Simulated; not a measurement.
**MnGa4 (Im-3m): from the listed cell to zero pressure**

Where does the pressure of MnGa4 (Im-3m) vanish?

Program: an electronic-structure code. Level of theory: DFT PBE, scalar-relativistic, plane waves, PAW. These are calculated values, not measurements.

## Step 1: The structure to begin with

It takes space group Im-3m (No. 229, cubic). Conventional cell: a = 5.544 Å, b = 5.544 Å, c = 5.544 Å, α = 90.00°, β = 90.00°, γ = 90.00°. Mn (site symmetry m-3m) is surrounded by 8 Ga at 2.40 Å. Ga (site symmetry -3m) has 2 Mn at 2.40 Å as nearest neighbours.

As a file:

```
Mn Ga
1.0
    -2.77186    2.77186    2.77186
     2.77186   -2.77186    2.77186
     2.77186    2.77186   -2.77186
Mn Ga
1 4
Direct
  0.00000 0.00000 0.00000
  0.00000 0.00000 0.50000
  0.00000 0.50000 0.00000
  0.50000 0.00000 0.00000
  0.50000 0.50000 0.50000
```

Starting moments: Mn 3.50 μB.

## Step 2: First run, at the start cell

Input file input.yaml:

```yaml
crystal:
  lattice:
    - [-2.77186439, 2.77186439, 2.77186439]
    - [2.77186439, -2.77186439, 2.77186439]
    - [2.77186439, 2.77186439, -2.77186439]
  atoms:
    - { symbol: Mn, position: [0.0, 0.0, 0.0], spin: 3.5 }
    - { symbol: Ga, position: [0.0, 0.0, 0.5] }
    - { symbol: Ga, position: [0.0, 0.5, 0.0] }
    - { symbol: Ga, position: [0.5, 0.0, 0.0] }
    - { symbol: Ga, position: [0.5, 0.5, 0.5] }
basis:
  ecutwfc: 420
  ecutrho_ratio: 4
kpoints:
  mp_grid: { grid: [10, 10, 10] }
hamiltonian:
  xc: pbe
scf:
  occupations: { method: gaussian, width: 0.05 }
output:
  forces: true
  stress: true
  eigenvalues: true
  populations: true
magnetization:
  spin_polarized: true
```

Launch:

```sh
$ dft run input.yaml --threads 2 --pin off --max-ram 5120MiB --backend cpu --events-out ev --progress --plain --runs-dir out
```

The log of the run, shortened:

```text
Warning: RAYON_NUM_THREADS=2 ignored (pool sized by the plan → 2); use --threads N
[...]
Pseudopotentials: kind: paw
Pseudopotential: Mn, paw, valence charge 15, recommended cutoff 420 eV (normal), Mn.paw
Pseudopotential: Ga, paw, valence charge 13, recommended cutoff 420 eV (normal), Ga.paw
Functional definition: PBE
[...]
Crystal: 5 atoms, lattice volume = 85.188 Å³
Basis set: ecut = 420 eV, 1601 PW (Γ), exchange–correlation on 72×72×72 points (8 copies of the dense FFT grid, shifted against one another)
Bands: 43, of which v1, the nominal top of the filled ones, is band 34 counted from 1 (33 counted from 0)
Symmetry: 48 space group operations
Space group: Im-3m (ITA 229), of the structure as read, at distance tolerance 4.4e-5 Å
Magnetic group: BNS 229.140 (UNI 1642), of the structure as read, at distance tolerance 4.4e-5 Å
k-points: 47 of 1000
[...]
Starting moments: Σ|m| = 3.5 μB on 1 of 5 sites
[...]
SCF iter   1: F=—  HF=-19032.141429 eV  |F-HF|=—  |Δ(HF+E_count)|=         —  Δρ=1.03e-1 (↑1.03e-1 ↓8.80e-2)  dr2=2.90e0  dr2_m=6.66e0  M=0.774 μB ∫|m|=1.202 μB  β_m=0.30  ethr=3.10e-3  ⟨swp⟩=6.5  Hψ=14202  notcnv=0  defer=6
[...]
spin=Collinear: Kerker preconditioning applied to the charge; magnetization (m = ρ↑ − ρ↓) channel mixes plain (no charge-response kernel on spin).
[...]
SCF iter  14: F=-19031.739878 eV  HF=-19031.739878 eV  |F-HF|=2.44e-9  |Δ(HF+E_count)|=  2.22e-10  Δρ=8.54e-7 (↑8.54e-7 ↓7.32e-7)  dr2=2.54e-9  dr2_m=3.32e-12  M=0.562 μB ∫|m|=0.784 μB  ethr=1.00e-12  ⟨swp⟩=7.1  Hψ=16205  notcnv=0
[...]
SCF converged after 14 iterations
Magnetization: 0.5621 μB (33.7810 up, 33.2190 down)
Absolute magnetization: 0.7792 μB (∫|ρ↑−ρ↓|, with the PAW one-centre terms)
Spin contamination: 0.0337 ħ² per cell (⟨S²⟩ above its minimum at these occupations)
Per-site moments (μB) at R_I (Å): [(0.6178348861564156, 0.990208303254001), (-0.011289376697989453, 0.990208303254001), (-0.01128937669798901, 0.990208303254001), (-0.011289376697989439, 0.990208303254001), (-0.011289376697988896, 0.990208303254001)]
Free energy (F): -19031.739878 eV
[...]
E sigma→0 (E₀):  -19031.738539 eV
Entropy (-TS):   -0.002679 eV (-0.536 meV/atom)
Fermi energy:    11.257103 eV
[...]
--- Forces (eV/Å), atoms counted from 1 ---
  atom   1  Mn    -0.00000000     0.00000000    -0.00000000
  atom   2  Ga     0.00000000     0.00000000     0.00000000
  atom   3  Ga     0.00000000    -0.00000000     0.00000000
  atom   4  Ga     0.00000000    -0.00000000    -0.00000000
  atom   5  Ga     0.00000000    -0.00000000     0.00000000
[...]
--- Stress (GPa, compression-positive) ---
        2.762910      -0.000000       0.000000
       -0.000000       2.762910       0.000000
       -0.000000      -0.000000       2.762910
  P = ⅓ Tr σ = 2.7629 GPa (27.629 kbar)
--- Band table (eV; the first three rows and the last of 94) ---
[...]
--- Löwdin populations: 5 sites ---
  site symbol       q [e]    m [muB]
     0     Mn     14.5871     0.6583
     1     Ga     13.0700    -0.0227
     2     Ga     13.0700    -0.0227
     3     Ga     13.0700    -0.0227
     4     Ga     13.0700    -0.0227
  spilling = 0.001985 (of n_electrons = 67.000000)
```

Wall time 11 s (2 threads of Intel Xeon 6975P-C (Granite Rapids), shared host); peak memory 0.62 GiB.

In short: volume 17.038 Å³/atom, pressure 2.76 GPa, metallic, moments in the atoms' spheres Mn 0.62 μB.

## Step 3: Next volume, run 2

Edit input.yaml of step 2 so:

```diff
@@ -2,7 +2,7 @@
   lattice:
-    - [-2.77186439, 2.77186439, 2.77186439]
-    - [2.77186439, -2.77186439, 2.77186439]
-    - [2.77186439, 2.77186439, -2.77186439]
+    - [-2.7887796509, 2.7887796509, 2.7887796509]
+    - [2.7887796509, -2.7887796509, 2.7887796509]
+    - [2.7887796509, 2.7887796509, -2.7887796509]
   atoms:
-    - { symbol: Mn, position: [0.0, 0.0, 0.0], spin: 3.5 }
+    - { symbol: Mn, position: [0.0, 0.0, 0.0], spin: 0.68 }
     - { symbol: Ga, position: [0.0, 0.0, 0.5] }
```

Launch:

```sh
$ dft run input.yaml --threads 2 --pin off --max-ram 5120MiB --backend cpu --events-out ev --progress --plain --runs-dir out
```

The log of the run, shortened:

```text
Warning: RAYON_NUM_THREADS=2 ignored (pool sized by the plan → 2); use --threads N
[...]
[... 4 set-up lines as earlier in the session ...]
[...]
Crystal: 5 atoms, lattice volume = 86.757 Å³
Basis set: ecut = 420 eV, 1721 PW (Γ), exchange–correlation on 72×72×72 points (8 copies of the dense FFT grid, shifted against one another)
Bands: 41, of which v1, the nominal top of the filled ones, is band 34 counted from 1 (33 counted from 0)
[... 2 set-up lines as earlier in the session ...]
Magnetic group: BNS 229.140 (UNI 1642), of the structure as read, at distance tolerance 4.4e-5 Å
k-points: 47 of 1000
[...]
Starting moments: Σ|m| = 0.68 μB on 1 of 5 sites
[...]
Free energy (F): -19031.757884 eV
[...]
E sigma→0 (E₀):  -19031.756530 eV
Entropy (-TS):   -0.002708 eV (-0.542 meV/atom)
Fermi energy:    10.990527 eV
[...]
--- Forces (eV/Å), atoms counted from 1 ---
  atom   1  Mn    -0.00000000     0.00000000     0.00000000
  atom   2  Ga     0.00000000     0.00000000     0.00000000
  atom   3  Ga     0.00000000    -0.00000000     0.00000000
  atom   4  Ga     0.00000000    -0.00000000    -0.00000000
  atom   5  Ga     0.00000000     0.00000000     0.00000000
[...]
--- Stress (GPa, compression-positive) ---
        0.941256      -0.000000       0.000000
       -0.000000       0.941256      -0.000000
        0.000000      -0.000000       0.941256
  P = ⅓ Tr σ = 0.9413 GPa (9.413 kbar)
--- Band table (eV; the first three rows and the last of 94) ---
[...]
--- Löwdin populations: 5 sites ---
  site symbol       q [e]    m [muB]
     0     Mn     14.5744     0.6841
     1     Ga     13.0733    -0.0262
     2     Ga     13.0733    -0.0262
     3     Ga     13.0733    -0.0262
     4     Ga     13.0733    -0.0262
  spilling = 0.001973 (of n_electrons = 67.000000)
```

Run time: 11 s. Hardware: 2 threads of Intel Xeon 6975P-C (Granite Rapids), shared host; peak memory 0.6 GiB.

This gives: volume 17.351 Å³/atom, pressure 0.94 GPa, no gap, moments in the atoms' spheres Mn 0.64 μB.

## Step 4: Volume adjusted, run 3

Edit input.yaml of step 3 so:

```diff
@@ -2,7 +2,7 @@
   lattice:
-    - [-2.7887796509, 2.7887796509, 2.7887796509]
-    - [2.7887796509, -2.7887796509, 2.7887796509]
-    - [2.7887796509, 2.7887796509, -2.7887796509]
+    - [-2.798140436, 2.798140436, 2.798140436]
+    - [2.798140436, -2.798140436, 2.798140436]
+    - [2.798140436, 2.798140436, -2.798140436]
   atoms:
-    - { symbol: Mn, position: [0.0, 0.0, 0.0], spin: 0.68 }
+    - { symbol: Mn, position: [0.0, 0.0, 0.0], spin: 0.71 }
     - { symbol: Ga, position: [0.0, 0.0, 0.5] }
```

Launch:

```sh
$ dft run input.yaml --threads 2 --pin off --max-ram 5120MiB --backend cpu --events-out ev --progress --plain --runs-dir out
```

The log of the run, shortened:

```text
Warning: RAYON_NUM_THREADS=2 ignored (pool sized by the plan → 2); use --threads N
[...]
[... 4 set-up lines as earlier in the session ...]
[...]
Crystal: 5 atoms, lattice volume = 87.633 Å³
Basis set: ecut = 420 eV, 1721 PW (Γ), exchange–correlation on 72×72×72 points (8 copies of the dense FFT grid, shifted against one another)
Bands: 41, of which v1, the nominal top of the filled ones, is band 34 counted from 1 (33 counted from 0)
[... 2 set-up lines as earlier in the session ...]
Magnetic group: BNS 229.140 (UNI 1642), of the structure as read, at distance tolerance 4.4e-5 Å
k-points: 47 of 1000
[...]
Starting moments: Σ|m| = 0.71 μB on 1 of 5 sites
[...]
Free energy (F): -19031.760425 eV
[...]
E sigma→0 (E₀):  -19031.759071 eV
Entropy (-TS):   -0.002709 eV (-0.542 meV/atom)
Fermi energy:    10.845078 eV
[...]
--- Forces (eV/Å), atoms counted from 1 ---
  atom   1  Mn    -0.00000000     0.00000000    -0.00000000
  atom   2  Ga     0.00000000    -0.00000000    -0.00000000
  atom   3  Ga     0.00000000     0.00000000     0.00000000
  atom   4  Ga     0.00000000    -0.00000000    -0.00000000
  atom   5  Ga     0.00000000    -0.00000000     0.00000000
[...]
--- Stress (GPa, compression-positive) ---
        0.002282       0.000000       0.000000
        0.000000       0.002282      -0.000000
        0.000000       0.000000       0.002282
  P = ⅓ Tr σ = 0.0023 GPa (0.023 kbar)
--- Band table (eV; the first three rows and the last of 94) ---
[...]
--- Löwdin populations: 5 sites ---
  site symbol       q [e]    m [muB]
     0     Mn     14.5675     0.6978
     1     Ga     13.0752    -0.0283
     2     Ga     13.0752    -0.0283
     3     Ga     13.0752    -0.0283
     4     Ga     13.0752    -0.0283
  spilling = 0.001968 (of n_electrons = 67.000000)
```

Run time: 9.9 s. Hardware: 2 threads of Intel Xeon 6975P-C (Granite Rapids), shared host; peak memory 0.58 GiB.

In short: volume 17.527 Å³/atom, pressure 0.00 GPa, metallic, moments in the atoms' spheres Mn 0.66 μB.

## Step 5: The runs together

```
run  functional  volume (Å³/atom)  pressure (GPa)  energy from the first of its functional (meV/atom)    k mesh
  1         PBE            17.038            2.76                                                 0.0  10×10×10
  2         PBE            17.351            0.94                                                -3.6  10×10×10
  3         PBE            17.527            0.00                                                -4.1  10×10×10
```

## Step 6: What came out

| quantity | value |
| --- | --- |
| volume | 17.527 Å³/atom |
| pressure | 0.00 GPa |
| conventional cell | a = 5.596 Å, b = 5.596 Å, c = 5.596 Å, α = 90.00°, β = 90.00°, γ = 90.00° |
| gap on the mesh | none (metal) |
| moments in the spheres | Mn 0.66 μB |

What this shows: The volume went from 17.04 to 17.53 Å³/atom (+2.9 %), where 0.00 GPa is left. Only the order of the starting moments is followed; others weren't tried in this session.
